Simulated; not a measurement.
# Rb3Sr: energies, forces and stress near the listed structure

How do energy, forces, pressure and gap of Rb3Sr change under distortions that keep the symmetry? Each case is one self-consistent run.

Method: DFT PBEsol, scalar-relativistic, plane waves, PAW.

1 further run of the same task is left out (it didn't finish).

## (1) Starting point

It takes space group Fm-3m (No. 225, cubic). Conventional cell: a = 10.881 Å, b = 10.881 Å, c = 10.881 Å, α = 90.00°, β = 90.00°, γ = 90.00°.

Coordinates:

```
CELL_PARAMETERS angstrom
0.00000 5.44029 5.44029
5.44029 0.00000 5.44029
5.44029 5.44029 0.00000
ATOMIC_POSITIONS crystal
Rb 0.25000 0.25000 0.25000
Rb 0.75000 0.75000 0.75000
Rb 0.50000 0.50000 0.50000
Sr 0.00000 0.00000 0.00000
```

The structure comes from the Materials Project (structure only).

## (2) A change within the space group

The change: strain xx, yy, zz, yz, xz, xy = +0.3, +0.3, +0.3, +0.0, +0.0, +0.0 %.

input.yaml

```yaml
crystal:
  lattice:
    - [0.0, 5.4573705043, 5.4573705043]
    - [5.4573705043, 0.0, 5.4573705043]
    - [5.4573705043, 5.4573705043, 0.0]
  atoms:
    - { symbol: Rb, position: [0.25, 0.25, 0.25] }
    - { symbol: Rb, position: [0.75, 0.75, 0.75] }
    - { symbol: Rb, position: [0.5, 0.5, 0.5] }
    - { symbol: Sr, position: [0.0, 0.0, 0.0] }
basis:
  ecutwfc: 420
kpoints:
  mp_grid: { grid: [8, 8, 8] }
hamiltonian:
  xc: pbesol
scf:
  occupations: { method: gaussian, width: 0.1 }
output:
  forces: true
  stress: true
  eigenvalues: true
```

Command:

```bash
$ dft run input.yaml --threads 1 --pin off --max-ram 1331MiB --backend cpu --events-out ev --progress --plain --runs-dir out
```

The log of the run, shortened:

```text
Warning: RAYON_NUM_THREADS=1 ignored (pool sized by the plan → 1); use --threads N
[...]
Pseudopotentials: kind: paw
Pseudopotential: Rb, paw, valence charge 9, recommended cutoff 420 eV (normal), Rb.paw
Pseudopotential: Sr, paw, valence charge 10, recommended cutoff 420 eV (normal), Sr.paw
Functional definition: PBEsol
[...]
Crystal: 4 atoms, lattice volume = 325.073 Å³
Basis set: ecut = 420 eV, 6375 PW (Γ), exchange–correlation on 108×108×108 points (8 copies of the dense FFT grid, shifted against one another)
Bands: 23, of which v1, the nominal top of the filled ones, is band 19 counted from 1 (18 counted from 0)
Symmetry: 48 space group operations
Space group: Fm-3m (ITA 225), of the structure as read, at distance tolerance 6.9e-5 Å
k-points: 29 of 512
[...]
SCF iter   1: F=—  HF=-13142.639629 eV  |F-HF|=—  |Δ(HF+E_count)|=         —  Δρ=8.60e-4  dr2=1.29e-3  ethr=1.77e-3  ⟨swp⟩=10.2  Hψ=3825  notcnv=0
[...]
SCF iter   6: F=-13142.642223 eV  HF=-13142.642223 eV  |F-HF|=4.57e-9  |Δ(HF+E_count)|=   4.60e-8  Δρ=2.53e-6  dr2=5.20e-8  ethr=2.70e-10  ⟨swp⟩=7.1  Hψ=3791  notcnv=0
[...]
SCF converged after 6 iterations
Free energy (F): -13142.642223 eV
[...]
E sigma→0 (E₀):  -13142.630010 eV
Entropy (-TS):   -0.024426 eV (-6.107 meV/atom)
Fermi energy:    2.390041 eV
[...]
--- Forces (eV/Å), atoms counted from 1 ---
  atom   1  Rb     0.00000000     0.00000000    -0.00000000
  atom   2  Rb    -0.00000000     0.00000000     0.00000000
  atom   3  Rb    -0.00000000    -0.00000000    -0.00000000
  atom   4  Sr    -0.00000000     0.00000000    -0.00000000
[...]
--- Stress (GPa, compression-positive) ---
       -0.280672       0.000000      -0.000000
        0.000000      -0.280672       0.000000
        0.000000       0.000000      -0.280672
  P = ⅓ Tr σ = -0.2807 GPa (-2.807 kbar)
--- Band table (eV; the first three rows and the last of 29) ---
  k-point 0: bands = ["-35.3017", "-26.2669", "-26.1364", "-26.1353", "-17.2466", "-17.2466", "-17.2466", "-10.3684", "-10.3684", "-10.3684", "-10.2457", "-10.2457", "-10.2457", "-10.2171", "-10.2171", "-10.2171", "-0.0177", "3.1807", "3.1807", "3.2779", "3.2779", "3.2779", "3.3812"]
[...]
```

It took 13 s on 1 thread of an Arm CPU, shared host; peak memory 0.54 GiB.

## (3) A distortion that keeps the symmetry

What differs from the listed cell: strain xx, yy, zz, yz, xz, xy = +3.4, +3.4, +3.4, +0.0, +0.0, +0.0 %.

input.yaml, as its differences from that of step 2:

```diff
@@ -2,5 +2,5 @@
   lattice:
-    - [0.0, 5.4573705043, 5.4573705043]
-    - [5.4573705043, 0.0, 5.4573705043]
-    - [5.4573705043, 5.4573705043, 0.0]
+    - [0.0, 5.62389772, 5.62389772]
+    - [5.62389772, 0.0, 5.62389772]
+    - [5.62389772, 5.62389772, 0.0]
   atoms:
```

Command:

```bash
$ dft run input.yaml --threads 1 --pin off --max-ram 1331MiB --backend cpu --events-out ev --progress --plain --runs-dir out
```

The log of the run, shortened:

```text
Warning: RAYON_NUM_THREADS=1 ignored (pool sized by the plan → 1); use --threads N
[...]
Pseudopotentials: kind: paw
Pseudopotential: Rb, paw, valence charge 9, recommended cutoff 420 eV (normal), Rb.paw
Pseudopotential: Sr, paw, valence charge 10, recommended cutoff 420 eV (normal), Sr.paw
Functional definition: PBEsol
[...]
Crystal: 4 atoms, lattice volume = 355.748 Å³
Basis set: ecut = 420 eV, 6879 PW (Γ), exchange–correlation on 108×108×108 points (8 copies of the dense FFT grid, shifted against one another)
Bands: 23, of which v1, the nominal top of the filled ones, is band 19 counted from 1 (18 counted from 0)
Symmetry: 48 space group operations
Space group: Fm-3m (ITA 225), of the structure as read, at distance tolerance 7.1e-5 Å
k-points: 29 of 512
[...]
SCF iter   1: F=—  HF=-13142.560860 eV  |F-HF|=—  |Δ(HF+E_count)|=         —  Δρ=8.26e-4  dr2=1.14e-3  ethr=1.77e-3  ⟨swp⟩=9.9  Hψ=3832  notcnv=0
[...]
SCF iter   6: F=-13142.563807 eV  HF=-13142.563807 eV  |F-HF|=4.91e-9  |Δ(HF+E_count)|=   4.44e-8  Δρ=1.99e-6  dr2=3.84e-8  ethr=2.70e-10  ⟨swp⟩=9.6  Hψ=3679  notcnv=0
[...]
SCF converged after 6 iterations
Free energy (F): -13142.563807 eV
[...]
E sigma→0 (E₀):  -13142.551588 eV
Entropy (-TS):   -0.024437 eV (-6.109 meV/atom)
Fermi energy:    1.995955 eV
[...]
--- Forces (eV/Å), atoms counted from 1 ---
  atom   1  Rb    -0.00000000     0.00000000     0.00000000
  atom   2  Rb    -0.00000000     0.00000000     0.00000000
  atom   3  Rb    -0.00000000     0.00000000     0.00000000
  atom   4  Sr    -0.00000000     0.00000000     0.00000000
[...]
--- Stress (GPa, compression-positive) ---
       -0.519024       0.000000      -0.000000
        0.000000      -0.519024      -0.000000
       -0.000000       0.000000      -0.519024
  P = ⅓ Tr σ = -0.5190 GPa (-5.190 kbar)
--- Band table (eV; the first three rows and the last of 29) ---
[... band rows left out ...]
[...]
```

Wall time 13 s (1 thread of an Arm CPU, shared host); peak memory 0.55 GiB.

## (4) A distortion that keeps the symmetry

Against the listed cell: strain xx, yy, zz, yz, xz, xy = +4.4, +4.4, +4.4, +0.0, +0.0, +0.0 %.

input.yaml, as its differences from that of step 3:

```diff
@@ -2,5 +2,5 @@
   lattice:
-    - [0.0, 5.62389772, 5.62389772]
-    - [5.62389772, 0.0, 5.62389772]
-    - [5.62389772, 5.62389772, 0.0]
+    - [0.0, 5.6802047008, 5.6802047008]
+    - [5.6802047008, 0.0, 5.6802047008]
+    - [5.6802047008, 5.6802047008, 0.0]
   atoms:
@@ -22 +22,5 @@
   eigenvalues: true
+  write_density: true
+  write_potential: true
+  elf: true
+  volumetric_format: npy
```

Command:

```bash
$ dft run input.yaml --threads 1 --pin off --max-ram 1331MiB --backend cpu --events-out ev --progress --plain --runs-dir out
```

The log of the run, shortened:

```text
Warning: RAYON_NUM_THREADS=1 ignored (pool sized by the plan → 1); use --threads N
[...]
Pseudopotentials: kind: paw
Pseudopotential: Rb, paw, valence charge 9, recommended cutoff 420 eV (normal), Rb.paw
Pseudopotential: Sr, paw, valence charge 10, recommended cutoff 420 eV (normal), Sr.paw
Functional definition: PBEsol
[...]
Crystal: 4 atoms, lattice volume = 366.540 Å³
Basis set: ecut = 420 eV, 7239 PW (Γ), exchange–correlation on 108×108×108 points (8 copies of the dense FFT grid, shifted against one another)
Bands: 23, of which v1, the nominal top of the filled ones, is band 19 counted from 1 (18 counted from 0)
Symmetry: 48 space group operations
Space group: Fm-3m (ITA 225), of the structure as read, at distance tolerance 7.2e-5 Å
k-points: 29 of 512
[...]
SCF iter   1: F=—  HF=-13142.523720 eV  |F-HF|=—  |Δ(HF+E_count)|=         —  Δρ=8.15e-4  dr2=1.16e-3  ethr=1.77e-3  ⟨swp⟩=9.9  Hψ=3843  notcnv=0
[...]
SCF iter   6: F=-13142.526786 eV  HF=-13142.526786 eV  |F-HF|=6.91e-9  |Δ(HF+E_count)|=   4.22e-8  Δρ=2.22e-6  dr2=5.98e-8  ethr=2.70e-10  ⟨swp⟩=13.6  Hψ=6564  notcnv=0
[...]
SCF converged after 6 iterations
Free energy (F): -13142.526786 eV
[...]
E sigma→0 (E₀):  -13142.514501 eV
Entropy (-TS):   -0.024571 eV (-6.143 meV/atom)
Fermi energy:    1.873297 eV
[...]
--- Forces (eV/Å), atoms counted from 1 ---
  atom   1  Rb    -0.00000000    -0.00000000    -0.00000000
  atom   2  Rb    -0.00000000    -0.00000000     0.00000000
  atom   3  Rb     0.00000000     0.00000000     0.00000000
  atom   4  Sr    -0.00000000    -0.00000000    -0.00000000
[...]
--- Stress (GPa, compression-positive) ---
       -0.578329      -0.000000       0.000000
        0.000000      -0.578329      -0.000000
        0.000000       0.000000      -0.578329
  P = ⅓ Tr σ = -0.5783 GPa (-5.783 kbar)
--- Band table (eV; the first three rows and the last of 29) ---
[... band rows left out ...]
[...]
```

Run time: 19 s. Hardware: 1 thread of an Arm CPU, shared host; peak memory 0.56 GiB.

The maps below are laid out on this run's own conventional cell (a, b, c = 11.360, 11.360, 11.360 Å).

Density in a lattice plane of the grid's cell (edges 11.36 and 11.36 Å, at 0.000 of the third edge), which holds Rb and Sr.

Values in e/Å³, 12 rows by 12 columns:
```
0.74 0.11 0.02 0.01 0.01 0.14 0.76 0.14 0.01 0.01 0.02 0.11
0.03 0.02 0.02 0.01 0.01 0.01 0.02 0.01 0.01 0.01 0.02 0.02
0.02 0.01 0.01 0.01 0.01 0.01 0.02 0.01 0.01 0.01 0.01 0.01
0.02 0.01 0.01 0.01 0.02 0.02 0.03 0.02 0.02 0.01 0.01 0.01
0.76 0.14 0.01 0.01 0.02 0.11 0.74 0.11 0.02 0.01 0.01 0.14
0.90 0.76 0.02 0.02 0.03 0.74 1.11 0.74 0.03 0.02 0.02 0.76
0.76 0.14 0.01 0.01 0.02 0.11 0.74 0.11 0.02 0.01 0.01 0.14
0.02 0.01 0.01 0.01 0.02 0.02 0.03 0.02 0.02 0.01 0.01 0.01
0.02 0.01 0.01 0.01 0.01 0.01 0.02 0.01 0.01 0.01 0.01 0.01
0.03 0.02 0.02 0.01 0.01 0.01 0.02 0.01 0.01 0.01 0.02 0.02
0.74 0.11 0.02 0.01 0.01 0.14 0.76 0.14 0.01 0.01 0.02 0.11
1.11 0.74 0.03 0.02 0.02 0.76 0.90 0.76 0.02 0.02 0.03 0.74
```
Columns run along the first of these edges and rows up along the second, over one cell in 12 and 12 even steps from the bottom left corner. Atoms in the plane (fractional): Rb at (0.00, 0.50), Rb at (0.50, 0.00), Sr at (0.00, 0.00), Sr at (0.50, 0.50).

ELF in the same plane.

Ten even steps from ' ' (0.00) to '@' (0.87):
```
@@@@**  --**++::  ::%%@@@@@@%%::  ::++**--  **@@
++--....++**++--..  ::**%%##::  ..--++**++....--
....::++**++==--::..          ..::--==++**++::..
++++****++==--------::......::--------==++****++
++++++====------====++++++++++====------====++++
....::--------==++****++++++****++==--------::..
      ..::--==++**++::......::++**++==--::..    
%%**::  ..--++**++....--++--....++**++--..  ::##
@@@@%%::  ::++**--  **@@@@@@**  --**++::  ::%%@@
  ##@@--  ::++**::..@@##  ##@@..::**++::  --@@##
@@@@%%::  ::++**--  **@@@@@@**  --**++::  ::%%@@
%%##::  ..--++**++....--++--....++**++--..  ::**
      ..::--==++**++::......::++**++==--::..    
....::--------==++****++++++****++==--------::..
++++++====------====++++++++++====------====++++
++++****++==--------::......::--------==++****++
....::++**++==--::..          ..::--==++**++::..
++--....++**++--..  ::##%%**::  ..--++**++....--
@@@@**  --**++::  ::%%@@@@@@%%::  ::++**--  **@@
  ##@@..::**++::  --@@##  ##@@--  ::++**::..@@##
```
Columns run along the first of these edges and rows up along the second, over one cell in 24 and 20 even steps from the bottom left corner. Atoms in the plane (fractional): Rb at (0.00, 0.50), Rb at (0.50, 0.00), Sr at (0.00, 0.00), Sr at (0.50, 0.50).

Both are smooth fields of the valence electrons: close to the nuclei they are not physical.

## (5) Results

```
step                                  case  energy (meV/atom)  pressure (GPa)  largest force (eV/Å)  gap on the mesh (eV)
   2       a change within the space group               +0.0            -0.3                  0.00                  0.00
   3  a distortion that keeps the symmetry              +19.6            -0.5                  0.00                  0.00
   4  a distortion that keeps the symmetry              +28.9            -0.6                  0.00                  0.00
```

Energies are counted from step 2, with the smearing taken to zero. A gap of 0.00 means none on the mesh at this level.

In words: The distorted cells of the listed formula and level show no gap on the mesh.
